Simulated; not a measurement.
# Al: a two-dimensional strain map, part 2 of 2

This session takes Al and sets out to map the energy over biaxial and axial strain.

DFT PBEsol, scalar-relativistic, plane waves, PAW.

## 11. Point p = 0.050, q = 0.050

This is Al in the hcp structure; at room conditions it is fcc.

Contents of input.yaml:

```yaml
crystal:
  lattice:
    - [2.9530781191, 0.0, 0.0]
    - [-1.4765390595, 2.5574406705, 0.0]
    - [0.0, 0.0, 5.1101925]
  atoms:
    - { symbol: Al, position: [0.6666666667, 0.3333333333, 0.75] }
    - { symbol: Al, position: [0.3333333333, 0.6666666667, 0.25] }
basis:
  ecutwfc: 420
kpoints:
  mp_grid: { grid: [21, 21, 10] }
hamiltonian:
  xc: pbesol
scf:
  occupations: { method: gaussian, width: 0.15 }
output:
  forces: true
  stress: true
  eigenvalues: true
```

The program printed, shortened:

```text
Warning: RAYON_NUM_THREADS=1 ignored (pool sized by the plan → 1); use --threads N
[...]
Pseudopotentials: kind: paw
Pseudopotential: Al, paw, valence charge 3, recommended cutoff 420 eV (normal), Al.paw
Functional definition: PBEsol
[...]
Crystal: 2 atoms, lattice volume = 38.594 Å³
Basis set: ecut = 420 eV, 749 PW (Γ), exchange–correlation on 40×40×72 points (8 copies of the dense FFT grid, shifted against one another)
Bands: 7, of which v1, the nominal top of the filled ones, is band 3 counted from 1 (2 counted from 0)
Symmetry: 24 space group operations
Space group: P63/mmc (ITA 194), of the structure as read, at distance tolerance 3.4e-5 Å
k-points: 288 of 4410
[...]
SCF iter   1: F=—  HF=-1048.834904 eV  |F-HF|=—  |Δ(HF+E_count)|=         —  Δρ=1.08e-3  dr2=4.58e-4  ethr=1.77e-3  ⟨swp⟩=5.2  Hψ=16124  notcnv=0
[...]
SCF iter   6: F=-1048.834925 eV  HF=-1048.834925 eV  |F-HF|=0.00e0  |Δ(HF+E_count)|=  3.36e-10  Δρ=6.81e-8  dr2=1.87e-12  ethr=1.71e-11  ⟨swp⟩=1.7  Hψ=6733  notcnv=0
[...]
SCF converged after 6 iterations
Free energy (F): -1048.834925 eV
[...]
E sigma→0 (E₀):  -1048.828951 eV
Entropy (-TS):   -0.011947 eV (-5.973 meV/atom)
Fermi energy:    6.299859 eV
[...]
--- Forces (eV/Å), atoms counted from 1 ---
  atom   1  Al    -0.00000000     0.00000000     0.00000000
  atom   2  Al     0.00000000    -0.00000000     0.00000000
[...]
--- Stress (GPa, compression-positive) ---
       -8.640621       0.000000       0.000000
        0.000000      -8.640621       0.000000
        0.000000       0.000000      -9.358959
  P = ⅓ Tr σ = -8.8801 GPa (-88.801 kbar)
--- Band table (eV; the first three rows and the last of 288) ---
  k-point 0: bands = ["-3.7410", "1.5242", "2.1326", "16.4911", "16.4911", "16.7994", "17.0719"]
[...]
```

Wall time 3.7 s (1 thread of an Arm CPU, shared host); peak memory 0.34 GiB.

## 12. Point p = -0.050, q = -0.025

input.yaml: that of step 11 with these lines changed.

```diff
@@ -2,5 +2,5 @@
   lattice:
-    - [2.9530781191, 0.0, 0.0]
-    - [-1.4765390595, 2.5574406705, 0.0]
-    - [0.0, 0.0, 5.1101925]
+    - [2.6718325839, 0.0, 0.0]
+    - [-1.3359162919, 2.3138748923, 0.0]
+    - [0.0, 0.0, 4.74517875]
   atoms:
```

The program printed, shortened:

```text
[...]
SCF converged after 6 iterations
Free energy (F): -1048.894254 eV
[...]
E sigma→0 (E₀):  -1048.889601 eV
Entropy (-TS):   -0.009307 eV (-4.653 meV/atom)
Fermi energy:    9.139715 eV
[...]
--- Forces (eV/Å), atoms counted from 1 ---
  atom   1  Al    -0.00000000    -0.00000000     0.00000000
  atom   2  Al     0.00000000     0.00000000     0.00000000
[...]
--- Stress (GPa, compression-positive) ---
       14.568906      -0.000000       0.000000
       -0.000000      14.568906       0.000000
        0.000000       0.000000       5.540600
  P = ⅓ Tr σ = 11.5595 GPa (115.595 kbar)
--- Band table (eV; the first three rows and the last of 288) ---
  k-point 0: bands = ["-2.8037", "3.5598", "3.6441", "20.2894", "21.8411", "21.8411", "22.0495"]
[...]
```

It took 2.8 s on 1 thread of an Arm CPU, shared host; peak memory 0.32 GiB.

## 13. p = -0.050, q = 0.025

input.yaml: that of step 12 with these lines changed.

```diff
@@ -4,3 +4,3 @@
     - [-1.3359162919, 2.3138748923, 0.0]
-    - [0.0, 0.0, 4.74517875]
+    - [0.0, 0.0, 4.98852125]
   atoms:
```

The program printed, shortened:

```text
[...]
SCF converged after 6 iterations
Free energy (F): -1048.911958 eV
[...]
E sigma→0 (E₀):  -1048.907685 eV
Entropy (-TS):   -0.008545 eV (-4.273 meV/atom)
Fermi energy:    8.566303 eV
[...]
--- Forces (eV/Å), atoms counted from 1 ---
  atom   1  Al     0.00000000     0.00000000     0.00000000
  atom   2  Al     0.00000000    -0.00000000     0.00000000
[...]
--- Stress (GPa, compression-positive) ---
       11.385353      -0.000000       0.000000
       -0.000000      11.385353       0.000000
        0.000000       0.000000      -1.032547
  P = ⅓ Tr σ = 7.2461 GPa (72.461 kbar)
--- Band table (eV; the first three rows and the last of 288) ---
  k-point 0: bands = ["-3.0097", "2.5037", "3.1059", "18.4733", "19.3484", "21.6151", "21.6151"]
[...]
```

Wall time 3 s (1 thread of an Arm CPU, shared host); peak memory 0.33 GiB.

## 14. Point p = -0.025, q = -0.050

input.yaml: that of step 13 with these lines changed.

```diff
@@ -2,5 +2,5 @@
   lattice:
-    - [2.6718325839, 0.0, 0.0]
-    - [-1.3359162919, 2.3138748923, 0.0]
-    - [0.0, 0.0, 4.98852125]
+    - [2.7421439677, 0.0, 0.0]
+    - [-1.3710719838, 2.3747663369, 0.0]
+    - [0.0, 0.0, 4.6235075]
   atoms:
```

The program printed, shortened:

```text
Warning: RAYON_NUM_THREADS=1 ignored (pool sized by the plan → 1); use --threads N
[...]
[... 3 set-up lines as earlier in the session ...]
[...]
Crystal: 2 atoms, lattice volume = 30.108 Å³
Basis set: ecut = 420 eV, 585 PW (Γ), exchange–correlation on 40×40×64 points (8 copies of the dense FFT grid, shifted against one another)
Bands: 7, of which v1, the nominal top of the filled ones, is band 3 counted from 1 (2 counted from 0)
[... 2 set-up lines as earlier in the session ...]
k-points: 288 of 4410
[...]
SCF iter   1: F=—  HF=-1048.974862 eV  |F-HF|=—  |Δ(HF+E_count)|=         —  Δρ=2.44e-3  dr2=2.00e-3  ethr=1.77e-3  ⟨swp⟩=5.2  Hψ=16412  notcnv=0
[...]
SCF iter   6: F=-1048.974230 eV  HF=-1048.974230 eV  |F-HF|=2.27e-13  |Δ(HF+E_count)|=  2.55e-11  Δρ=1.26e-7  dr2=3.40e-12  ethr=2.39e-12  ⟨swp⟩=1.7  Hψ=7154  notcnv=0
[...]
SCF converged after 6 iterations
Free energy (F): -1048.974230 eV
[...]
E sigma→0 (E₀):  -1048.969560 eV
Entropy (-TS):   -0.009339 eV (-4.670 meV/atom)
Fermi energy:    8.855465 eV
[...]
--- Forces (eV/Å), atoms counted from 1 ---
  atom   1  Al    -0.00000000     0.00000000     0.00000000
  atom   2  Al     0.00000000    -0.00000000    -0.00000000
[...]
--- Stress (GPa, compression-positive) ---
        8.364992       0.000000       0.000000
        0.000000       8.364992       0.000000
        0.000000       0.000000       6.283833
  P = ⅓ Tr σ = 7.6713 GPa (76.713 kbar)
--- Band table (eV; the first three rows and the last of 288) ---
  k-point 0: bands = ["-2.9029", "3.7342", "3.9570", "20.7112", "20.7112", "20.7232", "20.7232"]
[...]
```

Wall time 2.9 s (1 thread of an Arm CPU, shared host); peak memory 0.33 GiB.

## 15. At p = -0.025, q = 0.000

input.yaml: that of step 14 with these lines changed.

```diff
@@ -4,3 +4,3 @@
     - [-1.3710719838, 2.3747663369, 0.0]
-    - [0.0, 0.0, 4.6235075]
+    - [0.0, 0.0, 4.86685]
   atoms:
```

The program printed, shortened:

```text
[...]
SCF converged after 6 iterations
Free energy (F): -1048.999152 eV
[...]
E sigma→0 (E₀):  -1048.993953 eV
Entropy (-TS):   -0.010399 eV (-5.200 meV/atom)
Fermi energy:    8.281737 eV
[...]
--- Forces (eV/Å), atoms counted from 1 ---
  atom   1  Al    -0.00000000     0.00000000     0.00000000
  atom   2  Al     0.00000000    -0.00000000    -0.00000000
[...]
--- Stress (GPa, compression-positive) ---
        5.082865       0.000000       0.000000
        0.000000       5.082865       0.000000
        0.000000       0.000000      -0.667082
  P = ⅓ Tr σ = 3.1662 GPa (31.662 kbar)
--- Band table (eV; the first three rows and the last of 288) ---
  k-point 0: bands = ["-3.1018", "2.8598", "3.1488", "19.1165", "20.4010", "20.5095", "20.5095"]
[...]
```

Wall time 3.1 s (1 thread of an Arm CPU, shared host); peak memory 0.33 GiB.

## 16. At p = -0.025, q = 0.050

input.yaml: that of step 15 with these lines changed.

```diff
@@ -4,3 +4,3 @@
     - [-1.3710719838, 2.3747663369, 0.0]
-    - [0.0, 0.0, 4.86685]
+    - [0.0, 0.0, 5.1101925]
   atoms:
```

The program printed, shortened:

```text
[...]
SCF converged after 6 iterations
Free energy (F): -1048.966883 eV
[...]
E sigma→0 (E₀):  -1048.962355 eV
Entropy (-TS):   -0.009057 eV (-4.528 meV/atom)
Fermi energy:    7.759588 eV
[...]
--- Forces (eV/Å), atoms counted from 1 ---
  atom   1  Al    -0.00000000    -0.00000000     0.00000000
  atom   2  Al     0.00000000     0.00000000     0.00000000
[...]
--- Stress (GPa, compression-positive) ---
        2.797896       0.000000       0.000000
       -0.000000       2.797896       0.000000
        0.000000       0.000000      -5.229276
  P = ⅓ Tr σ = 0.1222 GPa (1.222 kbar)
--- Band table (eV; the first three rows and the last of 288) ---
  k-point 0: bands = ["-3.2865", "1.8775", "2.6645", "17.4268", "17.9272", "20.3049", "20.3049"]
[...]
```

Wall time 3.1 s (1 thread of an Arm CPU, shared host); peak memory 0.33 GiB.

## 17. Point p = 0.000, q = -0.025

input.yaml: that of step 16 with these lines changed.

```diff
@@ -2,5 +2,5 @@
   lattice:
-    - [2.7421439677, 0.0, 0.0]
-    - [-1.3710719838, 2.3747663369, 0.0]
-    - [0.0, 0.0, 5.1101925]
+    - [2.8124553515, 0.0, 0.0]
+    - [-1.4062276757, 2.4356577814, 0.0]
+    - [0.0, 0.0, 4.74517875]
   atoms:
```

The program printed, shortened:

```text
[...]
SCF converged after 6 iterations
Free energy (F): -1049.030754 eV
[...]
E sigma→0 (E₀):  -1049.025714 eV
Entropy (-TS):   -0.010081 eV (-5.040 meV/atom)
Fermi energy:    8.022435 eV
[...]
--- Forces (eV/Å), atoms counted from 1 ---
  atom   1  Al     0.00000000    -0.00000000     0.00000000
  atom   2  Al    -0.00000000    -0.00000000     0.00000000
[...]
--- Stress (GPa, compression-positive) ---
        0.778034      -0.000000      -0.000000
       -0.000000       0.778034      -0.000000
        0.000000      -0.000000      -0.407473
  P = ⅓ Tr σ = 0.3829 GPa (3.829 kbar)
--- Band table (eV; the first three rows and the last of 288) ---
  k-point 0: bands = ["-3.1885", "3.2269", "3.2420", "19.2355", "19.2355", "19.4498", "19.4498"]
[...]
```

Wall time 4.5 s (1 thread of an Arm CPU, shared host); peak memory 0.33 GiB.

## 18. At p = 0.000, q = 0.025

input.yaml: that of step 17 with these lines changed.

```diff
@@ -4,3 +4,3 @@
     - [-1.4062276757, 2.4356577814, 0.0]
-    - [0.0, 0.0, 4.74517875]
+    - [0.0, 0.0, 4.98852125]
   atoms:
```

The program printed, shortened:

```text
Warning: RAYON_NUM_THREADS=1 ignored (pool sized by the plan → 1); use --threads N
[...]
[... 3 set-up lines as earlier in the session ...]
[...]
Crystal: 2 atoms, lattice volume = 34.172 Å³
Basis set: ecut = 420 eV, 677 PW (Γ), exchange–correlation on 40×40×72 points (8 copies of the dense FFT grid, shifted against one another)
Bands: 7, of which v1, the nominal top of the filled ones, is band 3 counted from 1 (2 counted from 0)
[... 2 set-up lines as earlier in the session ...]
k-points: 288 of 4410
[...]
SCF iter   1: F=—  HF=-1048.999623 eV  |F-HF|=—  |Δ(HF+E_count)|=         —  Δρ=1.35e-3  dr2=6.09e-4  ethr=1.77e-3  ⟨swp⟩=5.2  Hψ=16159  notcnv=0
[...]
SCF iter   6: F=-1048.999595 eV  HF=-1048.999595 eV  |F-HF|=1.05e-11  |Δ(HF+E_count)|=  3.54e-10  Δρ=2.69e-7  dr2=2.77e-11  ethr=1.47e-11  ⟨swp⟩=1.9  Hψ=6471  notcnv=0
[...]
SCF converged after 6 iterations
Free energy (F): -1048.999595 eV
[...]
E sigma→0 (E₀):  -1048.993966 eV
Entropy (-TS):   -0.011258 eV (-5.629 meV/atom)
Fermi energy:    7.493266 eV
[...]
--- Forces (eV/Å), atoms counted from 1 ---
  atom   1  Al     0.00000000    -0.00000000     0.00000000
  atom   2  Al    -0.00000000     0.00000000     0.00000000
[...]
--- Stress (GPa, compression-positive) ---
       -1.576769       0.000000       0.000000
        0.000000      -1.576769       0.000000
        0.000000       0.000000      -5.116720
  P = ⅓ Tr σ = -2.7568 GPa (-27.568 kbar)
--- Band table (eV; the first three rows and the last of 288) ---
  k-point 0: bands = ["-3.3661", "2.2198", "2.7014", "18.0301", "18.8746", "19.0990", "19.0990"]
[...]
```

Run time: 3.5 s. Hardware: 1 thread of an Arm CPU, shared host; peak memory 0.34 GiB.

## 19. All points together

Energy above the undisturbed cell in meV/atom; points alike by symmetry are filled in, and a dash was not computed:

```
 p \ q  -0.050  -0.025  0.000  0.025  0.050
-0.050    81.8    63.5   55.5   54.7   60.2
-0.025    23.5       –   11.1      –   27.2
 0.000    -2.0    -4.7    0.0   10.9   26.8
 0.025       –       –      –      –      –
 0.050    15.6       –   45.3      –   93.2
```

Pressure in GPa:

```csv
p \ q,-0.050,-0.025,0.000,0.025,0.050
-0.050,14.4,11.6,9.2,7.2,5.6
-0.025,7.7,–,3.2,–,0.1
0.000,2.5,0.4,-1.3,-2.8,-3.9
0.025,–,–,–,–,–
0.050,-4.4,–,-7.1,–,-8.9
```

## 20. What came out

This closing draws on all 2 parts.

```
                         quantity                                     value
                    highest point  93.2 meV/atom at (p, q) = (0.050, 0.050)
lowest point away from the origin          -4.7 meV/atom at (0.000, -0.025)
```

**Reading.** Of the points run, the lowest is (0.000, -0.025), 4.7 meV/atom below the undisturbed cell, which was taken as given and not relaxed at this level. At |p| = |q| = 0.050, points where p and q have the same sign cost 87.5 meV/atom on average, those of opposite sign 37.9: stretching in the plane is cheaper with a contraction along z.
